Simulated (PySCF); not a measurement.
**Rf⁸⁶⁺, Rf⁸⁷⁺, Rf⁸⁸⁺: ionisation energies in even-tempered 16s10p4d4f**

Each state of rutherfordium is computed at each level; their differences give the ionisation energy. How far do the methods differ?

Program: PySCF 2.14.0. Level of theory: unrestricted determinants in a Gaussian basis, no spin-orbit coupling in the energies. These are calculated values, not measurements, unless marked.

### 1 Starting point

| Item | Value |
| --- | --- |
| Element | rutherfordium (Z = 104) |
| Basis | an even-tempered Gaussian basis (16 s from 34 bohr⁻², ratio 2.5; 10 p from 44 bohr⁻², ratio 2.5; 4 d from 170 bohr⁻², ratio 2.7; 4 f from 260 bohr⁻², ratio 2.7) |
| Hamiltonian | the non-relativistic Hamiltonian (point nucleus) |
| State 1 | Rf⁸⁶⁺: [Ar], closed-shell 1S |
| State 2 | Rf⁸⁷⁺: [Ne] 3s2 3p5, 2P determinant |
| State 3 | Rf⁸⁸⁺: [Ne] 3s2 3p4, high-spin 3P determinant |
| Needed too, but not shown | Rf⁸⁹⁺ [Ne] 3s2 3p3 (4S) |
| Methods | UHF, LDA, PBE, PBE0, r2SCAN, B97-3, B2PLYP, MP2 |
| Core shells frozen in the correlated runs | outer shells: 1s2 (for Rf⁸⁶⁺) |

Outer shells as boxes (Hund's rule):

Rf86+ [Ar]
```
[Ne] core
3s [↑↓]
3p [↑↓][↑↓][↑↓]
```

Rf87+ [Ne] 3s2 3p5
```
[Ne] core
3s [↑↓]
3p [↑↓][↑↓][↑ ]
```

Rf88+ [Ne] 3s2 3p4
```
[Ne] core
3s [↑↓]
3p [↑↓][↑ ][↑ ]
```

One driver process ran all states and methods and kept the integrals in memory. Each run is shown as a PySCF script that sums up its settings (the driver passes frozen orbitals as a list and adds second-order terms of double hybrids); the logs are those of the runs themselves. The driver starts from symmetry-adapted Hartree-Fock orbitals, holds the occupation by maximum overlap and uses a logarithmic radial grid for functionals, so a plain start would take other cycles.

The integrals over 94 functions and the set-up took 0.12 s of CPU time.

### 2 Rf⁸⁶⁺

Level: UHF.

File input.py:

```python
from pyscf import gto, scf, dft, mp, cc
mol = gto.M(atom="Rf 0 0 0", charge=86, spin=0, symmetry="D2h",
            basis=gto.etbs([(0, 16, 34, 2.5), (1, 10, 44, 2.5), (2, 4, 170, 2.7), (3, 4, 260, 2.7)]))
mf = scf.UHF(mol)
mf.irrep_nelec = {'Ag': (3, 3), 'B1u': (2, 2), 'B2u': (2, 2), 'B3u': (2, 2)}
mf.kernel()
```

The program printed:

```text
damping factor = 0
level_shift factor = 0
DIIS = <class 'pyscf.scf.diis.CDIIS'>
diis_start_cycle = 1
diis_space = 10
diis_damp = 0
SCF conv_tol = 1e-09
SCF conv_tol_grad = None
number electrons alpha = 9  beta = 9
cycle= 1 E= -24622.8249766442  delta_E=    0  |g|= 1.35e-06  |ddm|= 6.89e-07
converged SCF energy = -24622.8249766442  <S^2> = -1.2434498e-14  2S+1 = 1
```

It used 2 s of CPU time after the integrals (shared host).

The occupied shells:

| shell | electrons | mean orbital energy (eV) | spread (eV) | rms radius (bohr) |
| --- | --- | --- | --- | --- |
| 1s | 2 | -138324.7 | 0 | 0.0168 |
| 2s | 2 | -31025.2 | 0 | 0.0647 |
| 2p | 6 | -30413.9 | 0 | 0.0553 |
| 3s | 2 | -12826.5 | 0 | 0.151 |
| 3p | 6 | -12564.3 | 0 | 0.142 |

⟨S²⟩ = 0.000, ⟨L²⟩ = 0.00.

Spin-orbit constants on these orbitals (cm⁻¹; bare nucleus, screened nucleus, mean field): 2p 18470000, 18120000, 17940000; 3p 4587000, 4499000, 4457000.

A non-relativistic calculation at this Z misses sizeable relativistic shifts. The p, d and f levels are scalar averages; spin-orbit coupling splits them strongly at this Z.

Level: LDA.

input.py differs from the last one in:

```diff
@@ -3,3 +3,3 @@
             basis=gto.etbs([(0, 16, 34, 2.5), (1, 10, 44, 2.5), (2, 4, 170, 2.7), (3, 4, 260, 2.7)]))
-mf = scf.UHF(mol)
+mf = dft.UKS(mol, xc="LDA,VWN")
 mf.irrep_nelec = {'Ag': (3, 3), 'B1u': (2, 2), 'B2u': (2, 2), 'B3u': (2, 2)}
```

The program printed:

```text
damping factor = 0
level_shift factor = 0
DIIS = <class 'pyscf.scf.diis.CDIIS'>
diis_start_cycle = 1
diis_space = 10
diis_damp = 0
SCF conv_tol = 1e-09
SCF conv_tol_grad = None
number electrons alpha = 9  beta = 9
XC functionals = LDA,VWN
    P. A. M. Dirac.,  Math. Proc. Cambridge Philos. Soc. 26, 376 (1930)
    F. Bloch.,  Z. Phys. 57, 545 (1929)
    S. H. Vosko, L. Wilk, and M. Nusair.,  Can. J. Phys. 58, 1200 (1980)
cycle= 1 E= -24610.8760740699  delta_E= -0.0175  |g|= 0.05  |ddm|= 0.0361
cycle= 2 E= -24610.8760752353  delta_E= -1.17e-06  |g|= 0.00151  |ddm|= 0.00015
cycle= 3 E= -24610.8760752373  delta_E= -2.03e-09  |g|= 2.52e-05  |ddm|= 9.01e-06
cycle= 4 E= -24610.8760752373  delta_E= 4.37e-11  |g|= 1.89e-07  |ddm|= 3.29e-07
converged SCF energy = -24610.8760752373  <S^2> = -1.0658141e-14  2S+1 = 1
```

It used 0.29 s of CPU time after the integrals (shared host).

Level: PBE.

File input.py:

```python
from pyscf import gto, scf, dft, mp, cc
mol = gto.M(atom="Rf 0 0 0", charge=86, spin=0, symmetry="D2h",
            basis=gto.etbs([(0, 16, 34, 2.5), (1, 10, 44, 2.5), (2, 4, 170, 2.7), (3, 4, 260, 2.7)]))
mf = dft.UKS(mol, xc="PBE")
mf.irrep_nelec = {'Ag': (3, 3), 'B1u': (2, 2), 'B2u': (2, 2), 'B3u': (2, 2)}
mf.kernel()
```

The program printed:

```text
damping factor = 0
level_shift factor = 0
DIIS = <class 'pyscf.scf.diis.CDIIS'>
diis_start_cycle = 1
diis_space = 10
diis_damp = 0
SCF conv_tol = 1e-09
SCF conv_tol_grad = None
number electrons alpha = 9  beta = 9
XC functionals = PBE
    J. P. Perdew, K. Burke, and M. Ernzerhof.,  Phys. Rev. Lett. 77, 3865 (1996)
    J. P. Perdew, K. Burke, and M. Ernzerhof.,  Phys. Rev. Lett. 78, 1396 (1997)
    J. P. Perdew, K. Burke, and M. Ernzerhof.,  Phys. Rev. Lett. 77, 3865 (1996)
    J. P. Perdew, K. Burke, and M. Ernzerhof.,  Phys. Rev. Lett. 78, 1396 (1997)
cycle= 1 E= -24623.0142019267  delta_E= -0.00969  |g|= 0.014  |ddm|= 0.0238
cycle= 2 E= -24623.0142023315  delta_E= -4.05e-07  |g|= 0.000451  |ddm|= 0.000324
cycle= 3 E= -24623.014202332  delta_E= -5.28e-10  |g|= 2.2e-05  |ddm|= 8.47e-06
converged SCF energy = -24623.014202332  <S^2> = -1.0658141e-14  2S+1 = 1
```

It used 0.31 s of CPU time after the integrals (shared host).

Level: PBE0.

input.py differs from the last one in:

```diff
@@ -3,3 +3,3 @@
             basis=gto.etbs([(0, 16, 34, 2.5), (1, 10, 44, 2.5), (2, 4, 170, 2.7), (3, 4, 260, 2.7)]))
-mf = dft.UKS(mol, xc="PBE")
+mf = dft.UKS(mol, xc="PBE0")
 mf.irrep_nelec = {'Ag': (3, 3), 'B1u': (2, 2), 'B2u': (2, 2), 'B3u': (2, 2)}
```

The program printed:

```text
damping factor = 0
level_shift factor = 0
DIIS = <class 'pyscf.scf.diis.CDIIS'>
diis_start_cycle = 1
diis_space = 10
diis_damp = 0
SCF conv_tol = 1e-09
SCF conv_tol_grad = None
number electrons alpha = 9  beta = 9
XC functionals = PBE0
    C. Adamo and V. Barone.,  J. Chem. Phys. 110, 6158 (1999)
    M. Ernzerhof and G. E. Scuseria.,  J. Chem. Phys. 110, 5029 (1999)
cycle= 1 E= -24623.1923031411  delta_E= -0.00539  |g|= 0.0116  |ddm|= 0.0173
cycle= 2 E= -24623.1923033419  delta_E= -2.01e-07  |g|= 0.000245  |ddm|= 0.000295
cycle= 3 E= -24623.192303342  delta_E= -1.06e-10  |g|= 1.23e-05  |ddm|= 3.21e-06
converged SCF energy = -24623.192303342  <S^2> = -1.0658141e-14  2S+1 = 1
```

CPU time 0.59 s on a shared host, the integrals not counted.

Level: r2SCAN.

input.py differs from the last one in:

```diff
@@ -3,3 +3,3 @@
             basis=gto.etbs([(0, 16, 34, 2.5), (1, 10, 44, 2.5), (2, 4, 170, 2.7), (3, 4, 260, 2.7)]))
-mf = dft.UKS(mol, xc="PBE0")
+mf = dft.UKS(mol, xc="R2SCAN")
 mf.irrep_nelec = {'Ag': (3, 3), 'B1u': (2, 2), 'B2u': (2, 2), 'B3u': (2, 2)}
```

The program printed:

```text
damping factor = 0
level_shift factor = 0
DIIS = <class 'pyscf.scf.diis.CDIIS'>
diis_start_cycle = 1
diis_space = 10
diis_damp = 0
SCF conv_tol = 1e-09
SCF conv_tol_grad = None
number electrons alpha = 9  beta = 9
XC functionals = R2SCAN
    J. W. Furness, A. D. Kaplan, J. Ning, J. P. Perdew, and J. Sun.,  J. Phys. Chem. Lett. 11, 8208-8215 (2020)
    J. W. Furness, A. D. Kaplan, J. Ning, J. P. Perdew, and J. Sun.,  J. Phys. Chem. Lett. 11, 9248-9248 (2020)
    J. W. Furness, A. D. Kaplan, J. Ning, J. P. Perdew, and J. Sun.,  J. Phys. Chem. Lett. 11, 8208-8215 (2020)
    J. W. Furness, A. D. Kaplan, J. Ning, J. P. Perdew, and J. Sun.,  J. Phys. Chem. Lett. 11, 9248-9248 (2020)
cycle= 1 E= -24623.634912979  delta_E= -0.00438  |g|= 0.00848  |ddm|= 0.0175
cycle= 2 E= -24623.6349129949  delta_E= -1.59e-08  |g|= 9.45e-05  |ddm|= 1.74e-05
cycle= 3 E= -24623.6349129949  delta_E= -3.27e-11  |g|= 4.64e-06  |ddm|= 1.16e-06
converged SCF energy = -24623.6349129949  <S^2> = -1.0658141e-14  2S+1 = 1
```

It used 0.8 s of CPU time after the integrals (shared host).

Level: B97-3.

File input.py:

```python
from pyscf import gto, scf, dft, mp, cc
mol = gto.M(atom="Rf 0 0 0", charge=86, spin=0, symmetry="D2h",
            basis=gto.etbs([(0, 16, 34, 2.5), (1, 10, 44, 2.5), (2, 4, 170, 2.7), (3, 4, 260, 2.7)]))
mf = dft.UKS(mol, xc="HYB_GGA_XC_B97_3")
mf.irrep_nelec = {'Ag': (3, 3), 'B1u': (2, 2), 'B2u': (2, 2), 'B3u': (2, 2)}
mf.kernel()
```

The program printed:

```text
damping factor = 0
level_shift factor = 0
DIIS = <class 'pyscf.scf.diis.CDIIS'>
diis_start_cycle = 1
diis_space = 10
diis_damp = 0
SCF conv_tol = 1e-09
SCF conv_tol_grad = None
number electrons alpha = 9  beta = 9
XC functionals = HYB_GGA_XC_B97_3
    T. W. Keal and D. J. Tozer.,  J. Chem. Phys. 123, 121103 (2005)
cycle= 1 E= -24622.7647029096  delta_E= -0.00437  |g|= 0.0126  |ddm|= 0.0153
cycle= 2 E= -24622.7647030368  delta_E= -1.27e-07  |g|= 0.000108  |ddm|= 0.000225
cycle= 3 E= -24622.7647030367  delta_E= 4e-11  |g|= 1.21e-06  |ddm|= 7.13e-07
converged SCF energy = -24622.7647030367  <S^2> = -1.0658141e-14  2S+1 = 1
```

It used 0.59 s of CPU time after the integrals (shared host).

Level: B2PLYP.

File input.py:

```python
from pyscf import gto, scf, dft, mp, cc
mol = gto.M(atom="Rf 0 0 0", charge=86, spin=0, symmetry="D2h",
            basis=gto.etbs([(0, 16, 34, 2.5), (1, 10, 44, 2.5), (2, 4, 170, 2.7), (3, 4, 260, 2.7)]))
mf = dft.UKS(mol, xc="0.53*HF + 0.47*B88, 0.73*LYP")
mf.irrep_nelec = {'Ag': (3, 3), 'B1u': (2, 2), 'B2u': (2, 2), 'B3u': (2, 2)}
mf.kernel()
```

The program printed:

```text
damping factor = 0
level_shift factor = 0
DIIS = <class 'pyscf.scf.diis.CDIIS'>
diis_start_cycle = 1
diis_space = 10
diis_damp = 0
SCF conv_tol = 1e-09
SCF conv_tol_grad = None
number electrons alpha = 9  beta = 9
XC functionals = 0.53*HF + 0.47*B88, 0.73*LYP
    A. D. Becke.,  Phys. Rev. A 38, 3098 (1988)
    C. Lee, W. Yang, and R. G. Parr.,  Phys. Rev. B 37, 785 (1988)
    B. Miehlich, A. Savin, H. Stoll, and H. Preuss.,  Chem. Phys. Lett. 157, 200 (1989)
cycle= 1 E= -24623.801285312  delta_E= -0.00237  |g|= 0.0111  |ddm|= 0.0114
cycle= 2 E= -24623.8012854694  delta_E= -1.57e-07  |g|= 0.000208  |ddm|= 0.000251
cycle= 3 E= -24623.8012854694  delta_E= -6.55e-11  |g|= 8.29e-06  |ddm|= 1.31e-06
converged SCF energy = -24623.8012854694  <S^2> = -1.2434498e-14  2S+1 = 1
```

It used 1.2 s of CPU time after the integrals (shared host).

Script and log cover the SCF part. The PT2 part, added by the driver, -0.66109 hartree before scaling by 0.27, brings the total to -24623.979779 hartree.

Level: MP2 (outer shells).

File input.py:

```python
from pyscf import gto, scf, dft, mp, cc
mol = gto.M(atom="Rf 0 0 0", charge=86, spin=0, symmetry="D2h",
            basis=gto.etbs([(0, 16, 34, 2.5), (1, 10, 44, 2.5), (2, 4, 170, 2.7), (3, 4, 260, 2.7)]))
mf = scf.UHF(mol)
mf.irrep_nelec = {'Ag': (3, 3), 'B1u': (2, 2), 'B2u': (2, 2), 'B3u': (2, 2)}
mf.kernel()
mp.UMP2(mf, frozen=1).kernel()
```

This step left no log, only its results.

It used 0.59 s of CPU time after the integrals (shared host).

With 16 electrons correlated, the MP2 correlation energy is -0.64645 hartree (-0.18488 same spin, -0.46158 opposite spin); the SCS form gives -0.61552. Largest pairs of shells: 3p-3p -0.1989, 2p-2p -0.1804, 2p-3p -0.1237, 2s-2p -0.0509, 3s-3p -0.0275.

Radial density 4πr²ρ of Rf⁸⁶⁺ at UHF:

| r (bohr) | density |
| --- | --- |
| 0.000228 | 0.505 |
| 0.000383 | 1.38 |
| 0.000644 | 3.71 |
| 0.00108 | 9.58 |
| 0.00182 | 23.2 |
| 0.00307 | 50.8 |
| 0.00516 | 93.4 |
| 0.00867 | 131 |
| 0.0146 | 130 |
| 0.0245 | 135 |
| 0.0413 | 172 |
| 0.0694 | 87.5 |
| 0.117 | 81.0 |
| 0.196 | 24.6 |
| 0.330 | 0.283 |

(Continued in part 2 of 3.)
